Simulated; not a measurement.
## Nudged elastic band run: Mg$_{8}$HO$_{8}$, charge +1

Input:

```yaml
crystal:
  lattice:
    - [0.0, 4.1789, 4.1789]
    - [4.1789, 0.0, 4.1789]
    - [4.1789, 4.1789, 0.0]
  atoms:
    - { symbol: Mg, position: [0.01943776, 0.01879064, -0.01624181] }
    - { symbol: O, position: [0.25227193, 0.25148864, 0.24081397] }
    - { symbol: Mg, position: [0.00151264, 0.00080125, 0.49637568] }
    - { symbol: O, position: [0.25651736, 0.2556891, 0.73158701] }
    - { symbol: Mg, position: [0.01944816, 0.47748357, -0.01624123] }
    - { symbol: O, position: [0.25227007, 0.75491509, 0.24081453] }
    - { symbol: Mg, position: [0.01018427, 0.49909284, 0.4911197] }
    - { symbol: O, position: [0.24897877, 0.7520163, 0.74647536] }
    - { symbol: Mg, position: [0.4785376, 0.01860227, -0.01625039] }
    - { symbol: O, position: [0.7556138, 0.25153227, 0.24080803] }
    - { symbol: Mg, position: [0.49980294, 0.00945753, 0.49114509] }
    - { symbol: O, position: [0.75271284, 0.24848879, 0.74632209] }
    - { symbol: Mg, position: [0.50302809, 0.50237454, -0.0082861] }
    - { symbol: O, position: [0.75385324, 0.75308661, 0.23946279] }
    - { symbol: Mg, position: [0.49980214, 0.49908621, 0.49114322] }
    - { symbol: O, position: [0.75271574, 0.75196698, 0.7463301] }
    - { symbol: H, position: [0.82222653, 0.82071026, 1.03580346] }
total_charge: 1
basis:
  ecutwfc: 420.0
kpoints:
  mp_grid: { grid: [2, 2, 2] }
hamiltonian:
  xc: pbe
  pseudopotentials: { kind: paw, paw: { folder: soft_1 } }
scf:
  occupations: { method: gaussian, width: 0.05 }
  lower_state_search: "off"
neb:
  images: 7
  f_tol: 0.03
  initial_path: idpp
  max_iterations: 49
  optimiser: fire
  final_atoms:
    - { symbol: Mg, position: [-0.01942793, 0.01618037, 0.0217464] }
    - { symbol: O, position: [0.24727026, 0.25348954, 0.25102386] }
    - { symbol: Mg, position: [-0.0194402, 0.01619022, 0.48069116] }
    - { symbol: O, position: [0.24727615, 0.25348989, 0.74740973] }
    - { symbol: Mg, position: [-0.01018082, 0.50877497, 0.00029792] }
    - { symbol: O, position: [0.24435075, 0.75909782, 0.24787671] }
    - { symbol: Mg, position: [-0.00149567, 0.50342361, 0.49863503] }
    - { symbol: O, position: [0.24623111, 0.760248, 0.74636286] }
    - { symbol: Mg, position: [0.49693945, 0.00811654, -0.00292923] }
    - { symbol: O, position: [0.74352343, 0.26835187, 0.24365765] }
    - { symbol: Mg, position: [0.52161084, 0.01617697, 0.48070716] }
    - { symbol: O, position: [0.75089528, 0.25348853, 0.7474018] }
    - { symbol: Mg, position: [0.5001688, 0.50877012, 0.00030216] }
    - { symbol: O, position: [0.74774319, 0.75909473, 0.24787561] }
    - { symbol: Mg, position: [0.50016475, 0.50877483, 0.48995236] }
    - { symbol: O, position: [0.74774506, 0.75909647, 0.74448295] }
    - { symbol: H, position: [1.17834322, 0.96384992, 0.67848556] }
  order_check: true
```

Launched with:

```bash
$ dft run input.yaml --threads 1 --pin off --max-ram 3072MiB --backend cpu --events-out ev --progress --plain --runs-dir out
```

Output, in part (warnings, iteration lines):

```
NEB end point (image 0): max|allowed force component| = 4.714e-3 eV/Å (the criterion of neb.relax_end_points is 1.000e-2)
NEB end point (image 8): max|allowed force component| = 3.128e-3 eV/Å (the criterion of neb.relax_end_points is 1.000e-2)
NEB iter   1: max|band force component| = 3.953e0 eV/Å  barrier→ = 1.8179 eV  barrier← = 1.8179 eV  Δτ_max = 0.0789 Å  (72 SCF iters)
NEB iter   2: max|band force component| = 3.399e0 eV/Å  barrier→ = 1.4984 eV  barrier← = 1.4985 eV  Δτ_max = 0.1470 Å  (42 SCF iters)
NEB iter   3: max|band force component| = 6.069e0 eV/Å  barrier→ = 1.0969 eV  barrier← = 1.0969 eV  Δτ_max = 0.0304 Å  (45 SCF iters)
NEB iter   4: max|band force component| = 2.447e0 eV/Å  barrier→ = 1.0799 eV  barrier← = 1.0799 eV  Δτ_max = 0.0421 Å  (42 SCF iters)
NEB iter   5: max|band force component| = 1.606e0 eV/Å  barrier→ = 1.0460 eV  barrier← = 1.0460 eV  Δτ_max = 0.0082 Å  (42 SCF iters)
NEB iter   6: max|band force component| = 1.559e0 eV/Å  barrier→ = 1.0308 eV  barrier← = 1.0309 eV  Δτ_max = 0.0162 Å  (42 SCF iters)
NEB iter   7: max|band force component| = 1.461e0 eV/Å  barrier→ = 1.0015 eV  barrier← = 1.0016 eV  Δτ_max = 0.0238 Å  (42 SCF iters)
NEB iter   8: max|band force component| = 1.299e0 eV/Å  barrier→ = 0.9597 eV  barrier← = 0.9597 eV  Δτ_max = 0.0306 Å  (42 SCF iters)
[... lines left out ...]
NEB iter  49: max|band force component| = 7.219e-2 eV/Å  barrier→ = 0.3514 eV  barrier← = 0.3515 eV  CI = image 2  Δτ_max = 0.0053 Å  (42 SCF iters)
Error: NEB band did not converge after 49 iterations: max|band force component| = 7.22e-2 eV/Å (threshold 3.0e-2); raise `neb.max_iterations` in a new run, which can start from the last band evaluated (`neb.initial_path`, with `crystal.atoms` and `neb.final_atoms` set to its first and last images), …
```

The run ended unconverged. The band didn't meet its force threshold, so its energies are provisional: the largest band force was still 0.07 eV/Å, and over the last iterations the top stayed at 0.35 eV. Limits of this set-up: coarse k mesh, charged cell in a uniform background, uncorrected.

Final band (atoms are numbered from 1 in the order of the input):

```
image  path coordinate (Å)  energy (eV)  Mg5–H17 (Å)  Mg9–H17 (Å)  O14–H17 (Å)
    0                 0.00         0.00         1.86         1.86         0.98
    1                 0.50         0.11         1.74         2.22         1.00
    2                 1.00         0.35         1.69         2.54         1.25
    3                 1.36         0.15         1.72         2.68         1.66
    4                 1.74         0.05         1.79         2.62         1.96
    5                 2.12         0.02         1.96         2.63         2.29
    6                 2.49         0.09         2.25         2.80         2.54
    7                 2.84         0.06         2.55         3.09         2.84
    8                 3.18         0.00         2.80         3.42         3.12
```

Time of the run: 26 min on 1 thread of Arm Neoverse V1, on a shared host, peak memory 0.68 GiB.
